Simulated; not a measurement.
# SiBiS: what a guessed cell relaxes into, part 4 of 4

Aim: relax a trial structure of SiBiS and see where it ends.

DFT PBE, scalar-relativistic, plane waves, PAW.

## Step 6: Changing settings: xc_grid 3, dispersion d3bj, occupations.method cold, occupations.width 0.001

input.yaml

```yaml
crystal:
  lattice:
    - [5.3652035319, 0.0, 0.0]
    - [-2.682601766, 4.6464025551, 0.0]
    - [0.0, 0.0, 5.4359074157]
  atoms:
    - { symbol: Si, position: [0.0, 0.0, 0.5] }
    - { symbol: Si, position: [0.0, 0.0, 0.0] }
    - { symbol: Bi, position: [0.6666666667, 0.3333333333, 0.25] }
    - { symbol: Bi, position: [0.3333333333, 0.6666666667, 0.75] }
    - { symbol: S, position: [0.3333333333, 0.6666666667, 0.25] }
    - { symbol: S, position: [0.6666666667, 0.3333333333, 0.75] }
basis:
  ecutwfc: 420
  xc_grid: 3
kpoints:
  mp_grid: { grid: [12, 12, 8] }
hamiltonian:
  xc: pbe
  dispersion: d3bj
scf:
  occupations: { method: cold, width: 0.001 }
output:
  forces: true
  eigenvalues: true
  stress: true
```

The run is started by

```console
$ dft run input.yaml --threads 1 --pin off --max-ram 2560MiB --backend cpu --events-out ev --progress --plain --runs-dir out
```

Log, cut to the lines that bear on the results:

```text
Warning: RAYON_NUM_THREADS=1 ignored (pool sized by the plan → 1); use --threads N
[...]
Pseudopotentials: kind: paw
Pseudopotential: Si, paw, valence charge 4, recommended cutoff 420 eV (normal), Si.paw
Pseudopotential: Bi, paw, valence charge 15, recommended cutoff 420 eV (normal), Bi.paw
Pseudopotential: S, paw, valence charge 6, recommended cutoff 420 eV (normal), S.paw
Functional definition: PBE
[...]
Crystal: 6 atoms, lattice volume = 135.511 Å³
Basis set: ecut = 420 eV, 2629 PW (Γ), exchange–correlation on 108×108×120 points (27 copies of the dense FFT grid, shifted against one another)
[...]
WARN: dispersion: an atom stands within reach of a switch of its C6 between two reference coordination numbers of its element: through that C6 alone, e_disp changes by 0.025 eV or more while the distances to its neighbours run over a stretch of 0.05 Å that contains this geometry (sites [...]
Fermi energy:    9.604399 eV
[...]
--- Forces (eV/Å), atoms counted from 1 ---
  atom   1  Si    -0.00000000    -0.00000000    -0.00000000
  atom   2  Si    -0.00000000    -0.00000000     0.00000000
  atom   3  Bi     0.00000000     0.00000000     0.00000000
  atom   4  Bi    -0.00000000     0.00000000     0.00000000
  atom   5  S      0.00000000     0.00000000     0.00000000
  atom   6  S     -0.00000000     0.00000000     0.00000000
[...]
--- Stress (GPa, compression-positive) ---
        1.571245       0.000000       0.000000
        0.000000       1.571245       0.000000
        0.000000       0.000000       2.369438
  P = ⅓ Tr σ = 1.8373 GPa (18.373 kbar)
--- Band table (eV; the first three rows and the last of 95) ---
[...]
```

It took 25 s on 1 thread of Arm Neoverse V1, shared host; peak memory 0.6 GiB.

```tsv
run	ending	energy change	pressure (GPa)	gap (eV)	force (eV/Å)	cycles	time
step 5	converged	0	0.0	0.00	0.00	-	2.7 min
variant	converged	-431.4 meV/atom (σ→0) (offset of the dispersion model)	1.8	0.00	0.00	7	25 s
```

Changing the numerical grids, dispersion term and smearing moves the energy by -431.4 meV/atom (σ→0 values), and the pressure goes from 0.0 to 1.8 GPa.

## Step 7: Outcome

What follows sums up all 4 parts. Changes of volume or cell count from the first structure of part 1.

```
                              quantity                                                                       value
symmetry at the end (tolerance 0.05 Å)                                              space group P6_3/mmc (No. 194)
                     conventional cell  a = 5.365 Å, b = 5.365 Å, c = 5.436 Å, α = 90.00°, β = 90.00°, γ = 120.00°
                                volume                                                               22.59 Å³/atom
              energy over the elements                                                               +0.45 eV/atom
                       gap on the mesh                                                                none (metal)
```

**Reading.** The space group P6_3/mmc (No. 194) is kept, and the volume per atom shrinks by 1.8 % from the first guess. The formation energy is positive, so the separate elements lie lower. No finished test with a distortion of lower symmetry is shown, so the end may be a saddle point. Spin-orbit coupling is left out for Bi.
